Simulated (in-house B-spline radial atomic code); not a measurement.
# Ra²⁴⁺: ionisation energy by several methods

Wanted: one ionisation energy, Ra²⁴⁺ to configuration [Kr] 4d10 4f14 5s2 5p1, up the ladder of functionals.

Program: in-house B-spline radial atomic code version 1. Level of theory: non-relativistic, several functionals, spin-polarised, exact exchange averaged over the configuration; spherical all-electron atom at the radial basis limit. These are calculated values, not measurements, unless marked.

### Step 1. The system

- element: radium (Z = 88)
- charge: +24
- electrons: 64
- configuration: [Kr] 4d10 4f14 5s2 5p2
- nucleus: point

Outer shells as boxes (Hund's rule):

[Kr] 4d10 4f14 5s2 5p2
```
[Kr] core
4d [↑↓][↑↓][↑↓][↑↓][↑↓]
4f [↑↓][↑↓][↑↓][↑↓][↑↓][↑↓][↑↓]
5s [↑↓]
5p [↑ ][↑ ][  ]
```

Where spins are not typed, each open shell is filled with up spins first.

### Step 2. B3LYP

The run's settings:

```ini
Z = 88
electrons = 64.0
configuration = [Kr] 4d10 4f14 5s2 5p2
hamiltonian = nr
method = b3lyp
spin_polarised = True
exact_exchange = averaged over the configuration
```

On the command line:

```
$ python run_scf.py task.json out
```

One command runs all members of the session, one after another, from task.json.

The program writes no log. Results of the run, from its result record (rounded, main fields):

```text
{
  "status": "converged",
  "scf [iteration, energy, orbital gradient]": [
    [1, -22652.9162411, 5.64],
    [2, -22809.1923282, 3.52],
    [3, -22866.9317585, 0.916],
    [4, -22871.6412871, 0.222],
    [5, -22871.831025, 0.123],
    [6, -22871.923845, 0.00514],
    [7, -22871.9239027, 0.000191],
    [8, -22871.9239028, 1.01e-05],
    [9, -22871.9239028, 1.53e-07]
  ],
  "energy [hartree]": {"total": -22871.9239028, "kinetic": 22867.8280828, "nuclear": -52887.4344526, "coulomb": 7531.26287636, "exact_exchange": -75.8945693623, "xc": -307.685840036},
  "orbitals [hartree, bohr; first row names the columns]": [
    ["name", "occ", "eps", "<r>", "<r^2>", "<1/r>", "r_max", "density_at_nucleus", "spin_orbit_zeta"],
    ["1s up", 1.0, -3391.8074, 0.01719, 0.00039474, 87.441, 0.011413, 214240.0, "-"],
    ["1s down", 1.0, -3391.7839, 0.01719, 0.00039473, 87.442, 0.011413, 214240.0, "-"],
    ["2s up", 1.0, -601.27631, 0.072049, 0.0060803, 20.7, 0.061812, 23976.0, "-"],
    ["2s down", 1.0, -601.26404, 0.072049, 0.0060802, 20.7, 0.061812, 23976.0, "-"],
    ["2p up", 3.0, -581.42539, 0.060798, 0.0044711, 20.737, 0.04787, "-", 55.97],
    ["2p down", 3.0, -581.40472, 0.060799, 0.0044712, 20.737, 0.047871, "-", 55.967],
    ["3s up", 1.0, -164.99849, 0.1799, 0.03685, 8.1231, 0.16747, 5508.1, "-"],
    ["3s down", 1.0, -164.98244, 0.17989, 0.036848, 8.123, 0.16747, 5507.7, "-"],
    ["3p up", 3.0, -155.3876, 0.17082, 0.033703, 8.0831, 0.15707, "-", 12.53],
    ["3p down", 3.0, -155.36596, 0.17082, 0.033705, 8.0826, 0.15708, "-", 12.528],
    ["3d up", 5.0, -137.49983, 0.14831, 0.025616, 8.0263, 0.12266, "-", 2.0697],
    ["3d down", 5.0, -137.48368, 0.14831, 0.025616, 8.0262, 0.12266, "-", 2.0697],
    ["4s up", 1.0, -55.751202, 0.38472, 0.1663, 3.6673, 0.36642, 1463.7, "-"],
    ["4s down", 1.0, -55.715534, 0.38459, 0.16615, 3.6676, 0.36648, 1463.4, "-"],
    ["4p up", 3.0, -51.367035, 0.38479, 0.1675, 3.5894, 0.36353, "-", 3.1993],
    ["4p down", 3.0, -51.325409, 0.38464, 0.16733, 3.5899, 0.36362, "-", 3.1991],
    ["4d up", 5.0, -43.236923, 0.38191, 0.16722, 3.4381, 0.35153, "-", 0.47971],
    ["4d down", 5.0, -43.202641, 0.38161, 0.16692, 3.4401, 0.35157, "-", 0.48023],
    ["4f up", 7.0, -32.061919, 0.36962, 0.15889, 3.1986, 0.30066, "-", 0.095782],
    ["4f down", 7.0, -32.030326, 0.36905, 0.1583, 3.2019, 0.30057, "-", 0.095998],
    ["5s up", 1.0, -25.856494, 0.74529, 0.61676, 1.833, 0.7328, 439.64, "-"],
    ["5s down", 1.0, -25.611569, 0.74522, 0.61694, 1.8344, 0.73175, 440.64, "-"],
    ["5p up", 2.0, -24.022044, 0.76453, 0.65101, 1.7737, 0.74998, "-", 0.94113]
  ],
  "sum_r [bohr^k]": {"-1": 600.9936, "1": 18.49648, "2": 8.335601},
  "density_at_nucleus [bohr^-3]": 491251.5,
  "spin_density_at_nucleus [bohr^-3]": -1.99856,
  "mass_velocity [hartree]": -5139.837,
  "darwin [hartree]": 3616.072,
  "radius_at_0.001 [bohr]": 1.619,
  "radius_enclosing_fraction [bohr]": {"0.5": 0.2502, "0.9": 0.567, "0.99": 0.9882},
  "slater [hartree]": {
    "F0(5s up,5s up)": 1.2018,
    "F0(5s up,5s down)": 1.2019,
    "F0(5s up,5p up)": 1.1862,
    "G1(5s up,5p up)": 0.82545,
    "F0(5s down,5s down)": 1.2019,
    "F0(5s down,5p up)": 1.1863,
    "F0(5p up,5p up)": 1.1715,
    "F2(5p up,5p up)": 0.63572
  },
  "ionisation_energy [hartree]": 24.444449
}
```

Wall time 0.67 s (1 thread, shared host).

The run also solves the next ion with the same method; the record keeps the difference, ionisation_energy. radius_at_0.001 is where the density falls to 0.001 electrons per bohr³.

Radial density 4πr²n(r) and radial functions P(r) = rR(r):

```
r (bohr)      4πr²n  5s down    5p up
 0.00137      9.104   0.0902   0.0034
 0.00204      17.94   0.1262   0.0073
 0.00304      33.43   0.1712   0.0155
 0.00453      57.18   0.2204   0.0323
 0.00675      86.36   0.2602   0.0649
  0.0101      109.6   0.2619   0.1247
  0.0150      112.4   0.1825   0.2188
  0.0223      105.1  -0.0141   0.3390
  0.0333      126.3  -0.2911   0.4222
  0.0496      160.8  -0.4327   0.3209
  0.0739      143.0  -0.1356  -0.0865
   0.110      145.0   0.4763  -0.5517
   0.164      140.6   0.4590  -0.3473
   0.244      96.76  -0.5440   0.5901
   0.364      104.6  -0.6878   0.6616
   0.543      39.15   0.8302  -0.7578
   0.809      10.23   1.3810  -1.3803
    1.21     0.9991   0.4647  -0.5217
    1.80   0.005949   0.0333  -0.0435
    2.68  5.860e-07   0.0003  -0.0005
```

Clear maxima of the radial density (full grid of the record): 0.012, 0.050, 0.13, 0.30 bohr.

### Step 3. M06-2X

The settings differ from step 2 so:

```diff
@@ -4,3 +4,3 @@
 hamiltonian = nr
-method = b3lyp
+method = m062x
 spin_polarised = True
```

Results of the run:

```text
{
  "status": "converged",
  "scf [iteration, energy, orbital gradient]": [
    [1, -22873.7361515, 0.362],
    [2, -22873.7584041, 0.00916],
    [3, -22873.7588284, 0.0027],
    [4, -22873.7588487, 0.00145],
    [5, -22873.7588503, 0.000192],
    [6, -22873.7588506, 7.01e-05],
    [7, -22873.7588506, 3.32e-06],
    [8, -22873.7588506, 1.4e-07]
  ],
  "energy [hartree]": {"total": -22873.7588506, "kinetic": 22869.4754515, "nuclear": -52891.4043647, "coulomb": 7533.46735554, "exact_exchange": -204.939139154, "xc": -180.358153751},
  "orbitals [hartree, bohr; first row names the columns]": [
    ["name", "occ", "eps", "<r>"],
    ["1s up", 1.0, -3398.5452, 0.017195],
    ["1s down", 1.0, -3398.5152, 0.017195],
    ["2s up", 1.0, -603.7994, 0.072079],
    ["2s down", 1.0, -603.77746, 0.072079],
    ["2p up", 3.0, -584.11088, 0.060795],
    ["2p down", 3.0, -584.08443, 0.060796],
    ["3s up", 1.0, -166.26297, 0.1801],
    ["3s down", 1.0, -166.23141, 0.1801],
    ["3p up", 3.0, -156.65629, 0.17092],
    ["3p down", 3.0, -156.62009, 0.17093],
    ["3d up", 5.0, -138.63745, 0.14835],
    ["3d down", 5.0, -138.61929, 0.14835],
    ["4s up", 1.0, -56.333409, 0.38519],
    ["4s down", 1.0, -56.277464, 0.38479],
    ["4p up", 3.0, -51.954868, 0.38506],
    ["4p down", 3.0, -51.889901, 0.38464],
    ["4d up", 5.0, -43.776807, 0.38172],
    ["4d down", 5.0, -43.738191, 0.38108],
    ["4f up", 7.0, -32.480723, 0.36907],
    ["4f down", 7.0, -32.453407, 0.36824],
    ["5s up", 1.0, -26.07048, 0.74589],
    ["5s down", 1.0, -25.650897, 0.74979],
    ["5p up", 2.0, -24.207455, 0.76422]
  ],
  "sum_r [bohr^k]": {"-1": 601.0387, "1": 18.49097, "2": 8.33296},
  "ionisation_energy [hartree]": 24.3958317
}
```

It took 1.1 s on 1 thread, shared host.

Meta-GGA runs start from a PBE run whose iterations are not counted.

### Step 4. BHandHLYP

The settings differ from step 3 so:

```diff
@@ -4,3 +4,3 @@
 hamiltonian = nr
-method = m062x
+method = bhandhlyp
 spin_polarised = True
```

Results of the run:

```text
{
  "status": "converged",
  "scf [iteration, energy, orbital gradient]": [
    [1, -22652.9025533, 5.64],
    [2, -22815.4856732, 3.35],
    [3, -22867.221111, 0.914],
    [4, -22871.7413886, 0.225],
    [5, -22871.9677547, 0.122],
    [6, -22872.0570922, 0.00404],
    [7, -22872.0571331, 0.000229],
    [8, -22872.0571333, 1.69e-05],
    [9, -22872.0571333, 4.15e-07]
  ],
  "energy [hartree]": {"total": -22872.0571333, "kinetic": 22868.6689886, "nuclear": -52888.6458249, "coulomb": 7531.49320134, "exact_exchange": -189.762352626, "xc": -193.811145682},
  "orbitals [hartree, bohr; first row names the columns]": [
    ["name", "occ", "eps", "<r>"],
    ["1s up", 1.0, -3399.1353, 0.017189],
    ["1s down", 1.0, -3399.1058, 0.017189],
    ["2s up", 1.0, -604.38362, 0.072037],
    ["2s down", 1.0, -604.36756, 0.072036],
    ["2p up", 3.0, -584.1955, 0.060808],
    ["2p down", 3.0, -584.16803, 0.06081],
    ["3s up", 1.0, -166.54911, 0.1798],
    ["3s down", 1.0, -166.52633, 0.17979],
    ["3p up", 3.0, -156.77692, 0.17079],
    ["3p down", 3.0, -156.74426, 0.1708],
    ["3d up", 5.0, -138.66611, 0.14836],
    ["3d down", 5.0, -138.64662, 0.14836],
    ["4s up", 1.0, -56.573979, 0.38412],
    ["4s down", 1.0, -56.523358, 0.38403],
    ["4p up", 3.0, -52.094433, 0.38447],
    ["4p down", 3.0, -52.032003, 0.38439],
    ["4d up", 5.0, -43.809666, 0.38172],
    ["4d down", 5.0, -43.768206, 0.38144],
    ["4f up", 7.0, -32.438129, 0.36942],
    ["4f down", 7.0, -32.405493, 0.3689],
    ["5s up", 1.0, -26.057155, 0.74646],
    ["5s down", 1.0, -25.701597, 0.74706],
    ["5p up", 2.0, -24.168356, 0.76586]
  ],
  "sum_r [bohr^k]": {"-1": 601.0073, "1": 18.49523, "2": 8.33585},
  "ionisation_energy [hartree]": 24.427814
}
```

Run time: 0.63 s. Hardware: 1 thread, shared host.

### Step 5. Results

| method | rung | total energy (hartree) | ΔSCF (eV) | −ε highest (eV) | ΔSCF less tabulated (eV) |
| --- | --- | --- | --- | --- | --- |
| B3LYP | global hybrid | -22871.9239 | 665.17 | 653.67 (5p up) | -74.83 |
| M06-2X | global hybrid | -22873.7589 | 663.84 | 658.72 (5p up) | -76.16 |
| BHandHLYP | global hybrid | -22872.0571 | 664.71 | 657.65 (5p up) | -75.29 |

What this shows: Tables give 740 ± 40 eV (tabulated theoretical; NIST Atomic Spectra Database) for the ionisation energy. B3LYP misses by -74.83 eV, the least, and M06-2X by -76.16 eV (10 %), the most. All methods miss on the same side by much the same amount, which points to something that they share. These runs lack relativity altogether, which can outweigh the gaps between the methods, so the nearest may be so by luck. These runs leave out relativity, which matters at this nuclear charge. Open shells are averaged (over orientations, and over spins where the run is restricted), while tables refer to the lowest levels.

Cost against accuracy (CPU time on one thread of a shared host; * marks runs that also wrote radial tables):

| method | CPU time | miss (eV) |
| --- | --- | --- |
| BHandHLYP | 0.63 s | -75.29 |
| B3LYP* | 0.67 s | -74.83 |
| M06-2X* | 1.1 s | -76.16 |
